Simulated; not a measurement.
# K3Ge: trial inputs, part 3 of 3

The task: vary one input for K3Ge at random, run each variation, and where one fails, undo its changes one group at a time.

DFT PBE, scalar-relativistic, plane waves, PAW for the reference; the trials change it, as their inputs show. The steps go on from the part before.

These settings were drawn at random to show what each does; none of the numbers is a converged property of the crystal.

The input of step 2, to which the differences refer:

```yaml
crystal:
  lattice:
    - [0.0, 4.311011, 4.311011]
    - [4.311011, 0.0, 4.311011]
    - [4.311011, 4.311011, 0.0]
  atoms:
    - { symbol: K, position: [0.25, 0.25, 0.25] }
    - { symbol: K, position: [0.75, 0.75, 0.75] }
    - { symbol: K, position: [0.5, 0.5, 0.5] }
    - { symbol: Ge, position: [0.0, 0.0, 0.0], spin: 1.0 }
basis:
  ecutwfc: 420
kpoints:
  mp_grid: { grid: [4, 4, 4] }
hamiltonian:
  xc: pbe
scf:
  occupations: { method: gaussian, width: 0.1 }
  lower_state_search: "off"
output:
  forces: true
  stress: true
  eigenvalues: true
  populations: true
magnetization:
  spin_polarized: true
```

## Step 10: Trial 6, with the band count set back

Input file input.yaml:

```yaml
crystal:
  lattice:
    - [0.0, 4.311011, 4.311011]
    - [4.311011, 0.0, 4.311011]
    - [4.311011, 4.311011, 0.0]
  atoms:
    - { symbol: K, position: [0.25, 0.25, 0.25] }
    - { symbol: K, position: [0.75, 0.75, 0.75] }
    - { symbol: K, position: [0.5, 0.5, 0.5] }
    - { symbol: Ge, position: [0.0, 0.0, 0.0], spin: 0.69 }
basis:
  ecutwfc: "15 Ry"
kpoints:
  mp_grid: { grid: [4, 4, 4] }
hamiltonian:
  xc: pbe
scf:
  occupations: { method: methfessel_paxton }
  lower_state_search: "off"
  max_iter: 40
output:
  forces: true
  stress: true
  eigenvalues: true
  populations: true
magnetization:
  spin_polarized: true
```

The run is started by

```
dft run input.yaml --threads 1 --pin off --max-ram 1331MiB --backend cpu --events-out ev --progress --plain --runs-dir out
```

The log of the run:

```text
Warning: basis.ecutwfc = 204.08539684490998 eV is below the records' recommended 420 eV, and the density's cutoff is lower with it unless basis.ecutrho_ratio is high enough to keep the records' density cutoff: compare with a run at a higher cutoff
Warning: RAYON_NUM_THREADS=1 ignored (pool sized by the plan → 1); use --threads N
Engine: dft, x86_64-unknown-linux-gnu
Pseudopotentials: kind: paw
Pseudopotential: K, paw, valence charge 9, recommended cutoff 420 eV (normal), K.paw
Pseudopotential: Ge, paw, valence charge 14, recommended cutoff 420 eV (normal), Ge.paw
Functional definition: PBE
  parameter kappa = 0.804
  parameter beta = 0.06672455060314922
  exchange = pbe_x(kappa = kappa, mu = beta*pi^2/3)
  correlation = pbe_c(beta = beta)
Crystal: 4 atoms, lattice volume = 160.239 Å³
Basis set: ecut = 204.08539684490998 eV, 1067 PW (Γ), exchange–correlation on 60×60×60 points (8 copies of the dense FFT grid, shifted against one another)
Bands: 26, of which v1, the nominal top of the filled ones, is band 21 counted from 1 (20 counted from 0)
Symmetry: 48 space group operations
Space group: Fm-3m (ITA 225), of the structure as read, at distance tolerance 5.4e-5 Å
Magnetic group: BNS 225.116 (UNI 1618), of the structure as read, at distance tolerance 5.4e-5 Å
k-points: 8 of 64
Non-local potential: K, projectors of the file, l = 0: 3, l = 1: 2, l = 2: 2
Non-local potential: Ge, projectors of the file, l = 0: 2, l = 1: 2, l = 2: 3, l = 3: 1
PAW form: soft (Blöchl's): semilocal exchange-correlation on the pseudo side does not see the compensation charge
PAW one-centre angular grid: K, 110 points (default); XC on 64 Gauss nodes
PAW one-centre angular grid: Ge, 590 points (default); XC on 64 Gauss nodes
Initial density: superposition of atomic densities (chi_scale 0.1, normalization cell, long waves kept (reshape's long-wave potential 0.00 eV rms))
Starting moments: Σ|m| = 0.69 μB on 1 of 4 sites
Initial wavefunctions: pseudopotential atomic-orbital guess
Functional: x = pbe(κ = 0.804, μ = 0.2195149727645171), c = pbe(β = 0.06672455060314922)
SCF iter   1: F=—  HF=-8900.079245 eV  |F-HF|=—  |Δ(HF+E_count)|=         —  Δρ=3.86e-2 (↑3.86e-2 ↓1.41e-2)  dr2=1.69e0  dr2_m=8.48e-1  M=0.862 μB ∫|m|=0.862 μB  β_m=0.30  ethr=3.10e-3  ⟨swp⟩=6.5  Hψ=1999  notcnv=0
preconditioner: auto → Kerker (q_TF=auto, 2.174 Å⁻¹)  [metal: Δε(μ)=0.011 eV  Ē_g=4.664 eV  σ=0.100 eV  W_gap=0.09  n_scr=26 (ndim 8)  ℏωp=7.8 eV  f_vac=0.028  D(μ)=11.38/eV (n_scr^D=136)]
spin=Collinear: Kerker preconditioning applied to the charge; magnetization (m = ρ↑ − ρ↓) channel mixes plain (no charge-response kernel on spin).
SCF iter   2: F=—  HF=-8898.481551 eV  |F-HF|=—  |Δ(HF+E_count)|=    1.60e0  S|Δr|=    0.00e0  Δρ=2.29e-2 (↑2.29e-2 ↓1.40e-2)  dr2=4.58e-1  dr2_m=4.21e-1  M=1.079 μB ∫|m|=1.080 μB  β_m=0.30  ethr=3.10e-3  ⟨swp⟩=2.0  Hψ=884  notcnv=0  defer=2
preconditioner: auto → Resta (q_TF=auto, 2.174 Å⁻¹)  ε∞=3.6  [insulator: Δε(μ)=0.079 eV  Ē_g=4.850 eV  σ=0.100 eV  W_gap=0.57  n_scr=26 (ndim 8)  ℏωp=7.8 eV  f_vac=0.028  D(μ)=6.48/eV (n_scr^D=58)  ε∞_Penn≈3.6]
spin=Collinear: Resta preconditioning applied to the charge; magnetization (m = ρ↑ − ρ↓) channel mixes plain (no charge-response kernel on spin).
SCF iter   3: F=—  HF=-8898.070301 eV  |F-HF|=—  |Δ(HF+E_count)|=   4.11e-1  S|Δr|=    0.00e0  Δρ=1.39e-2 (↑1.09e-2 ↓1.39e-2)  dr2=6.29e-2  dr2_m=2.08e-1  M=1.037 μB ∫|m|=1.041 μB  β_m=1.00  ethr=1.12e-3  ⟨swp⟩=2.0  Hψ=751  notcnv=0  defer=11
SCF iter   4: F=—  HF=-8898.094763 eV  |F-HF|=—  |Δ(HF+E_count)|=   2.45e-2  S|Δr|=    0.00e0  Δρ=1.28e-3 (↑1.28e-3 ↓1.27e-3)  dr2=1.22e-2  dr2_m=2.70e-4  M=1.031 μB ∫|m|=1.058 μB  β_m=1.00  ethr=1.53e-4  ⟨swp⟩=2.0  Hψ=895  notcnv=0  defer=14
SCF iter   5: F=—  HF=-8898.123402 eV  |F-HF|=—  |Δ(HF+E_count)|=   2.86e-2  S|Δr|=    0.00e0  Δρ=7.18e-4 (↑7.18e-4 ↓6.78e-4)  dr2=1.11e-3  dr2_m=2.10e-5  M=1.031 μB ∫|m|=1.070 μB  β_m=1.00  ethr=2.98e-5  ⟨swp⟩=2.0  Hψ=692  notcnv=0  defer=14
SCF iter   6: F=—  HF=-8898.145221 eV  |F-HF|=—  |Δ(HF+E_count)|=   2.18e-2  S|Δr|=    0.00e0  Δρ=2.39e-4 (↑2.39e-4 ↓2.11e-4)  dr2=1.75e-4  dr2_m=2.22e-6  M=1.031 μB ∫|m|=1.074 μB  β_m=0.30  ethr=2.71e-6  ⟨swp⟩=2.0  Hψ=685  notcnv=0  defer=14
Mixer restart at iter 6: flushing history
spin-set hold released at iteration 6 (site moments contracting): the magnetisation degrees of freedom join the quasi-Newton model from the next iteration; the mixer history was flushed
SCF iter   7: F=—  HF=-8898.154286 eV  |F-HF|=—  |Δ(HF+E_count)|=   9.06e-3  S|Δr|=    0.00e0  Δρ=1.79e-4 (↑1.79e-4 ↓1.39e-4)  dr2=8.80e-5  dr2_m=2.26e-6  M=1.031 μB ∫|m|=1.074 μB  β_m=0.65  ethr=4.26e-7  ⟨swp⟩=2.0  Hψ=537  notcnv=0  defer=14
SCF iter   8: F=—  HF=-8898.163052 eV  |F-HF|=—  |Δ(HF+E_count)|=   8.77e-3  S|Δr|=    0.00e0  Δρ=3.21e-5 (↑3.21e-5 ↓2.24e-5)  dr2=3.83e-6  dr2_m=6.42e-7  M=1.031 μB ∫|m|=1.074 μB  β_m=0.69  ethr=2.15e-7  ⟨swp⟩=2.0  Hψ=694  notcnv=0  defer=14
SCF iter   9: F=—  HF=-8898.163094 eV  |F-HF|=—  |Δ(HF+E_count)|=   4.11e-5  S|Δr|=    0.00e0  Δρ=1.25e-5 (↑1.25e-5 ↓1.04e-5)  dr2=9.88e-7  dr2_m=9.92e-8  M=1.031 μB ∫|m|=1.075 μB  β_m=0.85  ethr=9.33e-9  ⟨swp⟩=2.6  Hψ=671  notcnv=0  defer=14
SCF iter  10: F=—  HF=-8898.163094 eV  |F-HF|=—  |Δ(HF+E_count)|=   1.83e-7  S|Δr|=    0.00e0  Δρ=3.15e-6 (↑2.62e-6 ↓3.15e-6)  dr2=1.32e-7  dr2_m=4.15e-10  M=1.031 μB ∫|m|=1.075 μB  β_m=0.80  ethr=2.41e-9  ⟨swp⟩=2.1  Hψ=573  notcnv=0  defer=14
iter 11 did not close the SCF: its close was put off for a magnetic moment that had not settled (scf_convergence_deferred on its scf_iter line)
SCF iter  11: F=-8898.163094 eV  HF=-8898.163094 eV  |F-HF|=1.38e-10  |Δ(HF+E_count)|=   2.59e-8  S|Δr|=    0.00e0  Δρ=1.07e-6 (↑1.07e-6 ↓7.91e-7)  dr2=7.12e-9  dr2_m=5.80e-10  M=1.031 μB ∫|m|=1.075 μB  β_m=0.90  ethr=2.44e-10  ⟨swp⟩=7.8  Hψ=1461  notcnv=0
SCF iter  12: F=-8898.163094 eV  HF=-8898.163094 eV  |F-HF|=9.28e-11  |Δ(HF+E_count)|=  4.55e-10  S|Δr|=    0.00e0  Δρ=2.04e-7 (↑1.21e-7 ↓2.04e-7)  dr2=1.63e-10  dr2_m=6.46e-12  M=1.031 μB ∫|m|=1.075 μB  ethr=1.74e-11  ⟨swp⟩=1.0  Hψ=1089  notcnv=0
SCF 1 converged in 12 iterations: F = -8898.163094 eV  dr2 = 1.63e-10
this state was not tested for a lower state beside it, because cold or Methfessel-Paxton smearing, or corrected tetrahedra, fill the levels in a way that the test cannot read (fill_not_monotonic; see scf.lower_state_search)
SCF converged after 12 iterations
Magnetization: 1.0313 μB (21.0156 up, 19.9844 down)
Absolute magnetization: 1.0758 μB (∫|ρ↑−ρ↓|, with the PAW one-centre terms)
Spin contamination: 0.0111 ħ² per cell (⟨S²⟩ above its minimum at these occupations)
Per-site moments (μB) at R_I (Å): [(0.025856985611643315, 1.5400460798225895), (0.02585698561164314, 1.540046079822589), (0.0011932679707872098, 1.540046079822589), (0.6332425905409773, 1.5400460798225892)]
Free energy (F): -8898.163094 eV
Harris-Foulkes:  -8898.163094 eV  (|F-HF|=9.28e-11)
Internal energy: -8898.155443 eV  (E = F + TS)
E sigma→0 (E₀):  -8898.161181 eV
Entropy (-TS):   -0.007651 eV (-1.913 meV/atom)
Fermi energy:    4.241609 eV
--- Per-component energies (eV) ---
  E_band       = -584.116229
  E_kinetic    = 875.629902
  E_local      = -4638.233391  (includes V_loc(G=0)·N_el)
  E_nonlocal   = 493.470465
  E_hartree    = 1860.970265
  E_xc         = -478.482130
  E_vxc        = -555.853626  (∫ρ·V_xc dr)
  E_paw        = -4399.529846  (= ΣΔE_a)
  E_vpaw       = -481.048901  (= ΣTr[D̂ρ^β])
  E_aug_tail   = -0.020909  (compensation charges beyond the density's cutoff)
  E_ewald      = -2611.959799
  E_smearing   = -0.007651  (= −TS)
  E_closure    = 0.000000  (closes the sum)
  Σ components = -8898.163094   (vs F -8898.163094, Δ=0.00e0)
--- Forces (eV/Å), atoms counted from 1 ---
  atom   1  K      0.00000000     0.00000000     0.00000000
  atom   2  K     -0.00000000     0.00000000     0.00000000
  atom   3  K      0.00000000    -0.00000000     0.00000000
  atom   4  Ge    -0.00000000     0.00000000     0.00000000
  max |Σ_I F_I| component: 3.01e-17 eV/Å
--- Stress (GPa, compression-positive) ---
        0.080646       0.000000       0.000000
        0.000000       0.080646       0.000000
       -0.000000       0.000000       0.080646
  P = ⅓ Tr σ = 0.0806 GPa (0.806 kbar)
--- Band table (eV; the first three rows and the last of 16) ---
  k-point 0 ↑: bands = ["-28.2126", "-27.3985", "-27.3982", "-23.1785", "-23.1785", "-23.1785", "-23.1138", "-23.1138", "-11.5784", "-11.5784", "-11.5784", "-10.8170", "-10.8170", "-10.8170", "-10.6917", "-10.6917", "-10.6917", "-3.2639", "3.8470", "3.8470", "3.8470", "3.9479", "6.5216", "6.5216", "7.2302", "7.2302"]
  k-point 1 ↑: bands = ["-28.2128", "-27.3992", "-27.3974", "-23.1814", "-23.1814", "-23.1490", "-23.1236", "-23.1236", "-11.5809", "-11.5729", "-11.5729", "-10.7934", "-10.7928", "-10.7928", "-10.7403", "-10.7121", "-10.7121", "-3.1875", "2.8663", "3.7966", "3.7966", "5.2625", "6.7568", "6.7568", "7.1184", "7.4180"]
  k-point 2 ↑: bands = ["-28.2128", "-27.3994", "-27.3991", "-23.2076", "-23.1812", "-23.1812", "-23.1283", "-23.1283", "-11.5860", "-11.5774", "-11.5774", "-10.7800", "-10.7736", "-10.7642", "-10.7642", "-10.7408", "-10.7408", "-3.1156", "2.5425", "3.7478", "3.7478", "5.6902", "6.9539", "6.9539", "7.0146", "7.7967"]
  k-point 7 ↓: bands = ["-28.2075", "-27.3856", "-27.3856", "-23.1015", "-23.0674", "-23.0141", "-23.0141", "-22.9717", "-11.5862", "-11.5705", "-11.5705", "-10.8159", "-10.7864", "-10.7351", "-10.7351", "-10.6867", "-10.6843", "-2.5226", "3.5307", "3.5307", "3.9207", "5.7111", "7.0430", "7.0430", "7.3303", "8.0437"]
--- Löwdin populations: 4 sites ---
  site symbol       q [e]    m [muB]
     0      K      8.5097    -0.0311
     1      K      8.5097    -0.0311
     2      K      8.4729    -0.0439
     3     Ge     15.2893     1.0798
  spilling = 0.005328 (of n_electrons = 41.000000)
```

Run time: 9.4 s. Hardware: 1 thread of an x86-64 CPU, shared host; peak memory 0.32 GiB.

The run converges in 12 SCF iterations on 8 irreducible k-points: energy 2.42 eV per atom above the reference, pressure 0.08 GPa, no gap on the mesh, cell moment 1.03 μB. It warns that the cutoff lies under the recommended one; that the state wasn't tested for a lower one.

## Step 11: The trials side by side

The summary covers parts 1 to 3.

| trial | keys drawn | first outcome | set back | last run, energy against the reference (per atom) | its CPU time |
| --- | --- | --- | --- | --- | --- |
| 1 | the spin settings, the functional | converged | none | n/a | 4.2 s |
| 2 | the spin settings | converged | none | 26.2 meV | 4.7 s |
| 3 | the occupations, the spin settings, an unknown key | refused | an unknown key | 28.4 meV | 4.9 s |
| 4 | the wavefunction cutoff | converged | none | 15.55 eV | 3.6 s |
| 5 | the charge, the wavefunction cutoff, the k-points, the task | converged | none | n/a | 4.8 s |
| 6 | the band count, the wavefunction cutoff, the SCF limits, the occupations | refused | the band count | 2.42 eV | 5.3 s |

Of the 6 drawn inputs in this table 4 converged at once. Energies (at zero smearing) are compared only where functional, U, dispersion, potentials, charge, fields and number of atoms are the reference's. Settings here are deliberately varied, not converged.
